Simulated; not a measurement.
# BN: energy over two strains, part 3 of 4

How does the energy of BN (Fmm2, No. 42; 2 atoms in the cell) change over two coordinates at once? A grid of runs gives the map.

DFT PBE+D3(BJ), scalar-relativistic, plane waves, PAW. The steps go on from the part before.

### Step 7. Grid point (−11.0 %, 15 %)

The input, input.yaml:

```yaml
crystal:
  lattice:
    - [0.0, 3.4547153483, 2.4936477542]
    - [1.0216640428, 0.0, 2.4936477542]
    - [1.0216640428, 3.4547153483, 0.0]
  atoms:
    - { symbol: B, position: [0.0001022582, 0.0001022582, 0.9998977418] }
    - { symbol: "N", position: [0.6665977318, 0.6665977318, 0.3334022682] }
basis:
  ecutwfc: 520.0
kpoints:
  mp_grid: { grid: [12, 12, 12] }
hamiltonian:
  xc: pbe
  pseudopotentials: { kind: paw, paw: { folder: soft_1 } }
  dispersion: d3bj
scf:
  occupations: { method: gaussian, width: 0.05 }
output:
  forces: true
  stress: true
  eigenvalues: true
  write_density: true
  write_potential: true
  elf: true
  volumetric_format: npy
relax:
  adjacent_minimum: "off"
  f_tol: 0.01
  max_steps: 30
```

Started as:

```
$ dft run input.yaml --threads 1 --pin off --max-ram 2048MiB --backend cpu --events-out ev --progress --plain --runs-dir out
```

The log of the run:

```text
Warning: output.stress: scf.convergence.dr2_threshold = 1e-7 eV (the SCF's general default) is looser than the 2e-10 eV advised for a printed stress (1e-10 eV for each atom of the cell: 2). What an SCF threshold leaves in a stress goes as its square root, and in the free energy as the threshold itself, and one threshold admits the most on a small cell: of the crystals measured, under no hybrid functional and no lock of the moments, on runs that ended without the residual-converged pass, on stresses that held no estimate of that error, the worst erred by over 100 MPa in a component at 1e-7 eV an atom and by under 5 at 1e-10. Every solve of this run answers to scf.convergence.dr2_threshold, and the tensor of one is reported: a single SCF on the reported geometry and on this run's grids (its basis.xc_grid and basis.ecutrho_ratio typed), with scf.convergence.dr2_threshold at 2e-10 eV or tighter, prints it and tightens no other solve. Else set scf.convergence.dr2_threshold to 2e-10 eV or tighter. The threshold is an SCF's pass mark: one that does not reach it within its budget of iterations ends unconverged, or closes short of it on a stop that the run arms, and scf.convergence.dr2_threshold's page says what that costs each kind of run
Warning: RAYON_NUM_THREADS=1 ignored (pool sized by the plan → 1); use --threads N
basis.fft_grid_basis auto: the FFT boxes are laid along the combinations [[1, -1, 0], [0, 1, 0], [-1, 1, 1]] of the cell's own vectors, 3.603, 2.695 and 2.043 Å long. The dense box has 27×24×20 points. Along the cell's own vectors, as sized, it would have 32×24×27, 1.60 times as many. basis.fft_grid_basis: typed keeps the cell's own vectors: state it where this run's energies or levels are differenced outside the engine with another run's, or held beside a run that keeps those vectors. Those combinations have planes normal to reciprocal vector 3, as the cell's own vectors have. Each planar average written beside output.write_density, output.write_potential has a row for each plane of the box: 20. The volumetric files lie along those combinations, not along the cell's own vectors: a cube or XSF file states them, and fields.json those of NumPy files.
Engine: dft, x86_64-unknown-linux-gnu
Pseudopotentials: kind: paw
Pseudopotential: B, paw, valence charge 3, recommended cutoff 420 eV (normal), <dir>
Pseudopotential: N, paw, valence charge 5, recommended cutoff 420 eV (normal), <dir>
Functional definition: PBE
  parameter kappa = 0.804
  parameter beta = 0.06672455060314922
  exchange = pbe_x(kappa = kappa, mu = beta*pi^2/3)
  correlation = pbe_c(beta = beta)
Crystal: 2 atoms, lattice volume = 17.603 Å³
Basis set: ecut = 520 eV, 463 PW (Γ), FFT grids on a1−a2, a2, −a1+a2+a3, exchange–correlation on 54×48×40 points (8 copies of the dense FFT grid, shifted against one another)
Bands: 8, of which v1, the nominal top of the filled ones, is band 4 counted from 1 (3 counted from 0)
Symmetry: 4 space group operations
Space group: Fmm2 (ITA 42), of the structure as read, at distance tolerance 2.6e-5 Å
k-points: 280 of 1728 (time reversal used)
Non-local potential: B, projectors of the file, l = 0: 2, l = 1: 2, l = 2: 1
Non-local potential: N, projectors of the file, l = 0: 2, l = 1: 2, l = 2: 1
PAW form: soft (Blöchl's): semilocal exchange-correlation on the pseudo side does not see the compensation charge
PAW one-centre angular grid: B, 110 points (default); XC on 64 Gauss nodes
PAW one-centre angular grid: N, 110 points (default); XC on 64 Gauss nodes
Initial density: superposition of atomic densities (chi_scale 0.1, normalization cell, long waves kept (reshape's long-wave potential 0.01 eV rms))
Initial wavefunctions: pseudopotential atomic-orbital guess
Functional: x = pbe(κ = 0.804, μ = 0.2195149727645171), c = pbe(β = 0.06672455060314922)
SCF iter   1: F=—  HF=-542.107582 eV  |F-HF|=—  |Δ(HF+E_count)|=         —  Δρ=1.83e-1  dr2=5.86e0  ethr=3.10e-3  ⟨swp⟩=5.3  Hψ=16144  notcnv=0
preconditioner: auto → none  [insulator: Δε(μ)=4.026 eV  Ē_g=20.097 eV  σ=0.050 eV  W_gap=1.00  n_scr=2 (ndim 8)  ℏωp=25.0 eV  f_vac=0.000  D(μ)=0.00/eV (n_scr^D=0)  ε∞_Penn≈2.6]
SCF iter   2: F=—  HF=-540.066821 eV  |F-HF|=—  |Δ(HF+E_count)|=    2.04e0  Δρ=8.30e-2  dr2=7.10e-1  ethr=3.10e-3  ⟨swp⟩=3.0  Hψ=7759  notcnv=0
SCF iter   3: F=—  HF=-539.877430 eV  |F-HF|=—  |Δ(HF+E_count)|=   1.89e-1  Δρ=2.58e-2  dr2=7.19e-2  ethr=3.10e-3  ⟨swp⟩=2.6  Hψ=5848  notcnv=0
SCF iter   4: F=—  HF=-539.867358 eV  |F-HF|=—  |Δ(HF+E_count)|=   1.01e-2  Δρ=1.12e-2  dr2=1.24e-2  ethr=8.98e-4  ⟨swp⟩=1.9  Hψ=3547  notcnv=0
SCF iter   5: F=—  HF=-539.866085 eV  |F-HF|=—  |Δ(HF+E_count)|=   1.27e-3  Δρ=2.21e-3  dr2=4.53e-4  ethr=1.55e-4  ⟨swp⟩=3.0  Hψ=4432  notcnv=0
SCF iter   6: F=—  HF=-539.866106 eV  |F-HF|=—  |Δ(HF+E_count)|=   2.08e-5  Δρ=2.78e-4  dr2=7.90e-6  ethr=5.66e-6  ⟨swp⟩=2.1  Hψ=3303  notcnv=0
SCF iter   7: F=-539.866106 eV  HF=-539.866106 eV  |F-HF|=4.10e-9  |Δ(HF+E_count)|=   7.12e-7  Δρ=1.80e-5  dr2=3.53e-8  ethr=3.12e-8  ⟨swp⟩=11.0  Hψ=18375  notcnv=0
SCF 1 converged in 7 iterations: F = -539.866106 eV  dr2 = 3.53e-8
relax step   1: F+E_penalty+E_count = -539.86610556 eV  Δ(F+E_penalty+E_count) = +0.000e0 eV  max|allowed force component| = 3.285e0 eV/Å  Δτ_max = 0.0000 Å  (7 SCF iters, dr2 threshold 2.50e-6 eV, accepted)
Initial density: handed on by an earlier stage of this run
Initial wavefunctions: those handed on with the density
iter 1 solved again at ethr=6.07e-5 eV; its pass at ethr=3.10e-3 eV (dr2=4.85e-3 eV) is discarded
SCF iter   1: F=—  HF=-539.934406 eV  |F-HF|=—  |Δ(HF+E_count)|=         —  Δρ=6.48e-3  dr2=4.95e-3  ethr=6.07e-5  ⟨swp⟩=1.2  Hψ=13362  notcnv=0
preconditioner: auto → none  [insulator: Δε(μ)=0.244 eV  Ē_g=18.186 eV  σ=0.050 eV  W_gap=1.00  n_scr=2 (ndim 8)  ℏωp=25.0 eV  f_vac=0.050  D(μ)=0.00/eV (n_scr^D=0)  ε∞_Penn≈2.9]
SCF iter   2: F=—  HF=-539.932472 eV  |F-HF|=—  |Δ(HF+E_count)|=   1.93e-3  Δρ=2.10e-3  dr2=3.41e-4  ethr=6.07e-5  ⟨swp⟩=2.8  Hψ=3667  notcnv=0
SCF iter   3: F=—  HF=-539.932409 eV  |F-HF|=—  |Δ(HF+E_count)|=   6.34e-5  Δρ=6.64e-4  dr2=4.38e-5  ethr=1.25e-6  ⟨swp⟩=9.9  Hψ=19357  notcnv=0
SCF iter   4: F=—  HF=-539.932403 eV  |F-HF|=—  |Δ(HF+E_count)|=   6.49e-6  Δρ=2.71e-4  dr2=3.33e-6  ethr=5.48e-7  ⟨swp⟩=11.3  Hψ=17742  notcnv=0
SCF iter   5: F=-539.932404 eV  HF=-539.932404 eV  |F-HF|=3.85e-8  |Δ(HF+E_count)|=   1.60e-6  Δρ=3.40e-5  dr2=5.21e-8  ethr=4.16e-8  ⟨swp⟩=9.4  Hψ=15615  notcnv=0
SCF 2 converged in 5 iterations: F = -539.932404 eV  dr2 = 5.21e-8
relax step   2: F+E_penalty+E_count = -539.93240425 eV  Δ(F+E_penalty+E_count) = -6.630e-2 eV  max|allowed force component| = 2.183e0 eV/Å  Δτ_max = 0.0121 Å  (5 SCF iters, dr2 threshold 1.00e-4 eV, accepted)
SCF iter   1: F=—  HF=-540.008002 eV  |F-HF|=—  |Δ(HF+E_count)|=         —  Δρ=1.70e-2  dr2=4.05e-2  ethr=2.67e-3  ⟨swp⟩=4.1  Hψ=11154  notcnv=0
preconditioner: auto → LDOS  [metal: Δε(μ)=0.030 eV  Ē_g=17.998 eV  σ=0.050 eV  W_gap=0.32  n_scr=2 (ndim 8)  ℏωp=25.0 eV  f_vac=0.044  D(μ)=0.35/eV (n_scr^D=2)  β→1.0]
SCF iter   2: F=—  HF=-539.998423 eV  |F-HF|=—  |Δ(HF+E_count)|=   9.58e-3  Δρ=9.84e-3  dr2=1.45e-2  ethr=5.06e-4  ⟨swp⟩=2.1  Hψ=6322  notcnv=0
preconditioner: auto → none  [metal: Δε(μ)=0.057 eV  Ē_g=18.143 eV  σ=0.050 eV  W_gap=0.47  n_scr=2 (ndim 8)  ℏωp=25.0 eV  f_vac=0.039  D(μ)=0.18/eV (n_scr^D=0)  β→0.5]
SCF iter   3: F=—  HF=-539.992838 eV  |F-HF|=—  |Δ(HF+E_count)|=   5.58e-3  Δρ=1.26e-3  dr2=1.53e-4  ethr=1.82e-4  ⟨swp⟩=2.7  Hψ=4369  notcnv=0
SCF iter   4: F=—  HF=-539.992841 eV  |F-HF|=—  |Δ(HF+E_count)|=   2.81e-6  Δρ=5.95e-4  dr2=2.17e-5  ethr=1.25e-6  ⟨swp⟩=9.3  Hψ=18265  notcnv=0
SCF iter   5: F=—  HF=-539.992852 eV  |F-HF|=—  |Δ(HF+E_count)|=   1.16e-5  Δρ=2.01e-4  dr2=2.67e-6  ethr=2.71e-7  ⟨swp⟩=11.2  Hψ=17325  notcnv=0
SCF iter   6: F=-539.992854 eV  HF=-539.992854 eV  |F-HF|=4.55e-8  |Δ(HF+E_count)|=   1.75e-6  Δρ=6.05e-5  dr2=3.99e-7  ethr=3.33e-8  ⟨swp⟩=9.3  Hψ=15515  notcnv=0
SCF 3 converged in 6 iterations: F = -539.992854 eV  dr2 = 3.99e-7
relax step   3: F+E_penalty+E_count = -539.99285395 eV  Δ(F+E_penalty+E_count) = -6.045e-2 eV  max|allowed force component| = 3.936e-1 eV/Å  Δτ_max = 0.0252 Å  (6 SCF iters, dr2 threshold 1.00e-4 eV, accepted)
SCF iter   1: F=—  HF=-539.997629 eV  |F-HF|=—  |Δ(HF+E_count)|=         —  Δρ=5.24e-3  dr2=4.04e-3  ethr=2.80e-4  ⟨swp⟩=3.2  Hψ=8860  notcnv=0
preconditioner: auto → none  [insulator: Δε(μ)=0.072 eV  Ē_g=18.031 eV  σ=0.050 eV  W_gap=0.62  n_scr=2 (ndim 8)  ℏωp=25.0 eV  f_vac=0.033  D(μ)=0.31/eV (n_scr^D=0)  ε∞_Penn≈2.9]
SCF iter   2: F=—  HF=-539.996273 eV  |F-HF|=—  |Δ(HF+E_count)|=   1.36e-3  Δρ=1.86e-3  dr2=3.91e-4  ethr=5.06e-5  ⟨swp⟩=1.8  Hψ=4931  notcnv=0
preconditioner: auto → LDOS  [metal: Δε(μ)=0.001 eV  Ē_g=18.066 eV  σ=0.050 eV  W_gap=0.01  n_scr=2 (ndim 8)  ℏωp=25.0 eV  f_vac=0.029  D(μ)=0.38/eV (n_scr^D=2)  β→1.0]
SCF iter   3: F=—  HF=-539.996170 eV  |F-HF|=—  |Δ(HF+E_count)|=   1.04e-4  Δρ=4.79e-4  dr2=1.21e-5  ethr=4.88e-6  ⟨swp⟩=2.6  Hψ=3356  notcnv=0
SCF iter   4: F=—  HF=-539.996173 eV  |F-HF|=—  |Δ(HF+E_count)|=   2.76e-6  Δρ=1.47e-4  dr2=9.91e-7  ethr=1.21e-7  ⟨swp⟩=10.7  Hψ=17120  notcnv=0
SCF iter   5: F=-539.996173 eV  HF=-539.996173 eV  |F-HF|=1.73e-8  |Δ(HF+E_count)|=   4.27e-7  Δρ=3.59e-5  dr2=5.96e-8  ethr=1.24e-8  ⟨swp⟩=9.1  Hψ=15520  notcnv=0
SCF 4 converged in 5 iterations: F = -539.996173 eV  dr2 = 5.96e-8
relax step   4: F+E_penalty+E_count = -539.99617296 eV  Δ(F+E_penalty+E_count) = -3.319e-3 eV  max|allowed force component| = 1.423e-1 eV/Å  Δτ_max = 0.0059 Å  (5 SCF iters, dr2 threshold 9.68e-6 eV, accepted)
SCF iter   1: F=—  HF=-539.997119 eV  |F-HF|=—  |Δ(HF+E_count)|=         —  Δρ=3.38e-3  dr2=1.65e-3  ethr=3.23e-4  ⟨swp⟩=2.1  Hψ=7859  notcnv=0
preconditioner: auto → none  [insulator: Δε(μ)=0.142 eV  Ē_g=18.021 eV  σ=0.050 eV  W_gap=0.84  n_scr=2 (ndim 8)  ℏωp=25.0 eV  f_vac=0.027  D(μ)=0.17/eV (n_scr^D=0)  ε∞_Penn≈2.9]
SCF iter   2: F=—  HF=-539.996478 eV  |F-HF|=—  |Δ(HF+E_count)|=   6.41e-4  Δρ=1.16e-3  dr2=1.26e-4  ethr=2.06e-5  ⟨swp⟩=1.3  Hψ=4673  notcnv=0
SCF iter   3: F=—  HF=-539.996453 eV  |F-HF|=—  |Δ(HF+E_count)|=   2.51e-5  Δρ=4.56e-4  dr2=2.60e-5  ethr=1.58e-6  ⟨swp⟩=2.4  Hψ=3295  notcnv=0
SCF iter   4: F=—  HF=-539.996447 eV  |F-HF|=—  |Δ(HF+E_count)|=   5.61e-6  Δρ=1.60e-4  dr2=1.10e-6  ethr=1.58e-8  ⟨swp⟩=8.0  Hψ=17274  notcnv=0
SCF iter   5: F=-539.996448 eV  HF=-539.996448 eV  |F-HF|=2.07e-9  |Δ(HF+E_count)|=   4.20e-7  Δρ=2.10e-5  dr2=2.61e-8  ethr=1.37e-8  ⟨swp⟩=9.1  Hψ=15681  notcnv=0
SCF 5 converged in 5 iterations: F = -539.996448 eV  dr2 = 2.61e-8
relax step   5: F+E_penalty+E_count = -539.99644764 eV  Δ(F+E_penalty+E_count) = -2.747e-4 eV  max|allowed force component| = 9.994e-2 eV/Å  Δτ_max = 0.0047 Å  (5 SCF iters, dr2 threshold 1.27e-6 eV, accepted)
SCF iter   1: F=—  HF=-539.996719 eV  |F-HF|=—  |Δ(HF+E_count)|=         —  Δρ=1.45e-3  dr2=3.08e-4  ethr=3.67e-5  ⟨swp⟩=2.9  Hψ=8405  notcnv=0
preconditioner: auto → none  [insulator: Δε(μ)=0.063 eV  Ē_g=18.058 eV  σ=0.050 eV  W_gap=0.58  n_scr=2 (ndim 8)  ℏωp=25.0 eV  f_vac=0.024  D(μ)=0.32/eV (n_scr^D=0)  ε∞_Penn≈2.9]
SCF iter   2: F=—  HF=-539.996612 eV  |F-HF|=—  |Δ(HF+E_count)|=   1.07e-4  Δρ=4.72e-4  dr2=2.48e-5  ethr=3.85e-6  ⟨swp⟩=1.5  Hψ=4810  notcnv=0
SCF iter   3: F=—  HF=-539.996606 eV  |F-HF|=—  |Δ(HF+E_count)|=   5.62e-6  Δρ=2.03e-4  dr2=5.01e-6  ethr=3.11e-7  ⟨swp⟩=2.4  Hψ=3275  notcnv=0
SCF iter   4: F=-539.996605 eV  HF=-539.996605 eV  |F-HF|=7.10e-8  |Δ(HF+E_count)|=   1.01e-6  Δρ=6.08e-5  dr2=1.55e-7  ethr=1.63e-8  ⟨swp⟩=10.0  Hψ=16060  notcnv=0
SCF 6 converged in 4 iterations: F = -539.996605 eV  dr2 = 1.55e-7
relax step   6: F+E_penalty+E_count = -539.99660503 eV  Δ(F+E_penalty+E_count) = -1.574e-4 eV  max|allowed force component| = 1.445e-2 eV/Å  Δτ_max = 0.0020 Å  (4 SCF iters, dr2 threshold 1.31e-6 eV, accepted)
SCF iter   1: F=—  HF=-539.996607 eV  |F-HF|=—  |Δ(HF+E_count)|=         —  Δρ=2.05e-4  dr2=7.17e-6  ethr=7.34e-7  ⟨swp⟩=1.8  Hψ=7381  notcnv=0
preconditioner: auto → none  [metal: Δε(μ)=0.027 eV  Ē_g=18.047 eV  σ=0.050 eV  W_gap=0.29  n_scr=2 (ndim 8)  ℏωp=25.0 eV  f_vac=0.025  D(μ)=0.28/eV (n_scr^D=0)]
SCF iter   2: F=—  HF=-539.996609 eV  |F-HF|=—  |Δ(HF+E_count)|=   1.80e-6  Δρ=6.43e-5  dr2=5.95e-7  ethr=8.97e-8  ⟨swp⟩=1.7  Hψ=4929  notcnv=0
SCF iter   3: F=-539.996609 eV  HF=-539.996609 eV  |F-HF|=7.73e-8  |Δ(HF+E_count)|=   1.69e-7  Δρ=2.43e-5  dr2=9.73e-8  ethr=1.25e-9  ⟨swp⟩=9.3  Hψ=15636  notcnv=0
SCF 7 converged in 3 iterations: F = -539.996609 eV  dr2 = 9.73e-8
relax step   7: F+E_penalty+E_count = -539.99660893 eV  Δ(F+E_penalty+E_count) = -3.901e-6 eV  max|allowed force component| = 1.036e-3 eV/Å  Δτ_max = 0.0003 Å  (3 SCF iters, accepted)
SCF converged after 3 iterations
Free energy (F): -539.996609 eV
Harris-Foulkes:  -539.996609 eV  (|F-HF|=7.73e-8)
Internal energy: -539.996258 eV  (E = F + TS)
E sigma→0 (E₀):  -539.996433 eV
Entropy (-TS):   -0.000351 eV (-0.176 meV/atom)
Fermi energy:    7.780031 eV
--- Per-component energies (eV) ---
  E_band       = -15.817936
  E_kinetic    = 186.513983
  E_local      = -358.264426  (includes V_loc(G=0)·N_el)
  E_nonlocal   = 43.656898
  E_hartree    = 125.417993
  E_xc         = -92.595887
  E_vxc        = -114.276653  (∫ρ·V_xc dr)
  E_paw        = -207.483822  (= ΣΔE_a)
  E_vpaw       = -24.288897  (= ΣTr[D̂ρ^β])
  E_aug_tail   = -0.000031  (compensation charges beyond the density's cutoff)
  E_ewald      = -236.971205
  E_disp       = -0.269761  (pairwise vdW)
  E_smearing   = -0.000351  (= −TS)
  E_closure    = -0.000000  (closes the sum)
  Σ components = -539.996609   (vs F -539.996609, Δ=0.00e0)
--- Forces (eV/Å), atoms counted from 1 ---
  atom   1  B      0.00000000     0.00000000    -0.00125328
  atom   2  N      0.00000000     0.00000000     0.00081866
  max |Σ_I F_I| component: 4.35e-4 eV/Å
--- Stress (GPa, compression-positive) ---
      178.398915       0.000000       0.000000
        0.000000      -1.327916       0.000000
        0.000000       0.000000     -87.816463
  P = ⅓ Tr σ = 29.7515 GPa (297.515 kbar)
--- Band table (eV; the first three rows and the last of 280) ---
  k-point 0: bands = ["-13.5764", "0.1326", "0.8619", "7.9298", "8.7313", "12.5367", "17.2533", "20.9929"]
  k-point 1: bands = ["-13.3824", "0.3289", "0.7773", "6.9387", "9.1428", "12.9631", "17.0196", "20.4370"]
  k-point 2: bands = ["-12.8068", "0.5378", "0.9359", "4.7947", "10.1253", "13.7911", "16.3807", "19.4370"]
  k-point 279: bands = ["-11.7141", "-5.3604", "2.9729", "6.5290", "9.4368", "14.3353", "16.2811", "22.3987"]
--- Relaxed structure (7 steps of the walk, 7 accepted, 0 SCFs on fresh bases) ---
  F+E_penalty+E_count = -539.99660893 eV   max|allowed force component| = 1.036e-3 eV/Å
  atoms:
    - { symbol: B, position: [-0.00917945645363166, -0.00917945645363166, 1.0091794564536316] }
    - { symbol: N, position: [0.6758794464536318, 0.6758794464536318, 0.32412055354636815] }
```

It took 22 s on 1 thread of AMD EPYC 9R45 (Zen 5), shared host; peak memory 0.44 GiB.

Step by step:

| step | E - E(step 1) (eV/cell) | largest force component (eV/Å) |
| --- | --- | --- |
| 1 | 0.0000 | 3.2854 |
| 2 | -0.0663 | 2.1827 |
| 3 | -0.1267 | 0.3936 |
| 4 | -0.1301 | 0.1423 |
| 5 | -0.1303 | 0.0999 |
| 6 | -0.1305 | 0.0145 |
| 7 | -0.1305 | 0.0010 |

Step 1 is the start.

The maps below are laid out on this run's own conventional cell (a, b, c = 2.043, 6.909, 4.987 Å).

Density in a lattice plane of the grid's cell (edges 2.04 and 4.99 Å, at 0.000 of the third edge), which holds B and N.

Ten even steps from ' ' (0.21 e/Å³) to '@' (3.96 e/Å³):
```
  ......      ......
......          ....
::::..          ..::
==--::..      ..::--
##**==::      ::==**
%%@@##--..  ..--##@@
%%@@%%==::..::==%%@@
####**==::::::==**##
======--::..::--====
....::::..  ..::::..
    ......  ......  
      ..........    
      ..::::::..    
    ..::--==--::..  
    ::==**##**==::  
  ..--##@@%%@@##--..
..::==%%@@%%@@%%==::
::::==**######**==::
..::--==========--::
  ..::::......::::..
```
Columns run along the first of these edges and rows up along the second, over one cell in 10 and 20 even steps from the bottom left corner. Atoms in the plane (fractional): B at (0.00, 0.99), B at (0.50, 0.49), N at (0.00, 0.68), N at (0.50, 0.18).

ELF in the same plane.

Ten even steps from '0' (0.01) to '9' (0.90):
```
0024333420
6553111356
9985101589
9996202689
5687303786
0378415872
0389636983
4699636996
7899403998
6785000577
3342000243
1135665531
0158999851
0268999962
0378656873
1587203784
3698303896
3699646996
0399878994
0057767850
```
Columns run along the first of these edges and rows up along the second, over one cell in 10 and 20 even steps from the bottom left corner. Atoms in the plane (fractional): B at (0.00, 0.99), B at (0.50, 0.49), N at (0.00, 0.68), N at (0.50, 0.18).

Both are smooth fields of the valence electrons: close to the nuclei they are not physical.

The highest ELF values outside the cores: 0.91 on the B–N line, 0.7 Å from B; 0.89 on the N–B line, 0.7 Å from N.

On the map this point reads 1348 meV/atom.

### Step 8. Grid point (−3.7 %, −15 %)

input.yaml, as its differences from that of step 7:

```diff
@@ -2,5 +2,5 @@
   lattice:
-    - [0.0, 3.4547153483, 2.4936477542]
-    - [1.0216640428, 0.0, 2.4936477542]
-    - [1.0216640428, 3.4547153483, 0.0]
+    - [0.0, 3.7107314519, 1.8431309488]
+    - [1.3015874547, 0.0, 1.8431309488]
+    - [1.3015874547, 3.7107314519, 0.0]
   atoms:
@@ -22,6 +22,2 @@
   eigenvalues: true
-  write_density: true
-  write_potential: true
-  elf: true
-  volumetric_format: npy
 relax:
```

Started as:

```
$ dft run input.yaml --threads 1 --pin off --max-ram 2048MiB --backend cpu --events-out ev --progress --plain --runs-dir out
```

The log of the run, cut to the lines that bear on the results:

```text
[...]
relax step   6: F+E_penalty+E_count = -541.41734395 eV  Δ(F+E_penalty+E_count) = -5.132e-6 eV  max|allowed force component| = 6.501e-5 eV/Å  Δτ_max = 0.0002 Å  (3 SCF iters, accepted)
SCF converged after 3 iterations
Free energy (F): -541.417344 eV
[...]
E sigma→0 (E₀):  -541.417344 eV
Fermi energy:    7.207786 eV
[...]
--- Forces (eV/Å), atoms counted from 1 ---
[...]
--- Band table (eV; the first three rows and the last of 280) ---
  k-point 0: bands = ["-14.1333", "-0.9094", "2.6420", "4.9816", "9.2056", "17.3896", "17.5146", "19.1253"]
[...]
--- Relaxed structure (6 steps of the walk, 6 accepted, 0 SCFs on fresh bases) ---
  F+E_penalty+E_count = -541.41734395 eV   max|allowed force component| = 6.501e-5 eV/Å
  atoms:
    - { symbol: B, position: [0.01296584756446833, 0.01296584756446822, 0.9870341524355317] }
    - { symbol: N, position: [0.6537341424355317, 0.6537341424355317, 0.34626585756446815] }
```

Wall time 16 s (1 thread of AMD EPYC 9R45 (Zen 5), shared host); peak memory 0.45 GiB.

On the map this point reads 638 meV/atom.

### Step 9. Point (3.7 %, −15 %)

input.yaml, as its differences from that of step 8:

```diff
@@ -2,5 +2,5 @@
   lattice:
-    - [0.0, 3.7107314519, 1.8431309488]
-    - [1.3015874547, 0.0, 1.8431309488]
-    - [1.3015874547, 3.7107314519, 0.0]
+    - [0.0, 3.4657303827, 1.8431309488]
+    - [1.3935998974, 0.0, 1.8431309488]
+    - [1.3935998974, 3.4657303827, 0.0]
   atoms:
```

Started as:

```
$ dft run input.yaml --threads 1 --pin off --max-ram 2048MiB --backend cpu --events-out ev --progress --plain --runs-dir out
```

The log of the run, cut to the lines that bear on the results:

```text
[...]
relax step   7: F+E_penalty+E_count = -541.32931335 eV  Δ(F+E_penalty+E_count) = -1.989e-6 eV  max|allowed force component| = 3.861e-4 eV/Å  Δτ_max = 0.0001 Å  (2 SCF iters, accepted)
SCF converged after 2 iterations
Free energy (F): -541.329313 eV
[...]
E sigma→0 (E₀):  -541.329313 eV
Fermi energy:    7.372344 eV
[...]
--- Forces (eV/Å), atoms counted from 1 ---
[...]
--- Band table (eV; the first three rows and the last of 280) ---
  k-point 0: bands = ["-13.4253", "0.1309", "2.9209", "4.7171", "9.6329", "16.0618", "16.5656", "17.8994"]
[...]
--- Relaxed structure (7 steps of the walk, 7 accepted, 0 SCFs on fresh bases) ---
  F+E_penalty+E_count = -541.32931335 eV   max|allowed force component| = 3.861e-4 eV/Å
  atoms:
    - { symbol: B, position: [0.015440678508471063, 0.015440678508471174, 0.9845593214915289] }
    - { symbol: N, position: [0.6512593114915288, 0.651259311491529, 0.34874068850847106] }
```

Wall time 18 s (1 thread of AMD EPYC 9R45 (Zen 5), shared host); peak memory 0.43 GiB.

Energy on the map's scale: 682 meV/atom.

### Step 10. Point (−3.7 %, 15 %)

input.yaml, as its differences from that of step 9:

```diff
@@ -2,5 +2,5 @@
   lattice:
-    - [0.0, 3.4657303827, 1.8431309488]
-    - [1.3935998974, 0.0, 1.8431309488]
-    - [1.3935998974, 3.4657303827, 0.0]
+    - [0.0, 3.2100480681, 2.4936477542]
+    - [1.1135511278, 0.0, 2.4936477542]
+    - [1.1135511278, 3.2100480681, 0.0]
   atoms:
```

Started as:

```
$ dft run input.yaml --threads 1 --pin off --max-ram 2048MiB --backend cpu --events-out ev --progress --plain --runs-dir out
```

The log of the run, cut to the lines that bear on the results:

```text
[...]
relax step   4: F+E_penalty+E_count = -541.33790497 eV  Δ(F+E_penalty+E_count) = -1.655e-8 eV  max|allowed force component| = 2.419e-3 eV/Å  Δτ_max = 0.0000 Å  (2 SCF iters, accepted)
SCF converged after 2 iterations
Free energy (F): -541.337905 eV
[...]
E sigma→0 (E₀):  -541.337905 eV
Fermi energy:    6.466254 eV
[...]
--- Forces (eV/Å), atoms counted from 1 ---
[...]
  k-point 0: bands = ["-12.8014", "1.2234", "2.1936", "5.5585", "9.0090", "13.0338", "17.2484", "19.1185"]
[...]
--- Relaxed structure (4 steps of the walk, 4 accepted, 0 SCFs on fresh bases) ---
  F+E_penalty+E_count = -541.33790497 eV   max|allowed force component| = 2.419e-3 eV/Å
  atoms:
    - { symbol: B, position: [-0.0025909693508083587, -0.0025909693508079147, 1.0025909693508082] }
    - { symbol: N, position: [0.6692909593508082, 0.6692909593508082, 0.3307090406491917] }
```

It took 11 s on 1 thread of AMD EPYC 9R45 (Zen 5), shared host; peak memory 0.45 GiB.

Energy on the map's scale: 677 meV/atom.

(Part 3 of 4 ends here.)
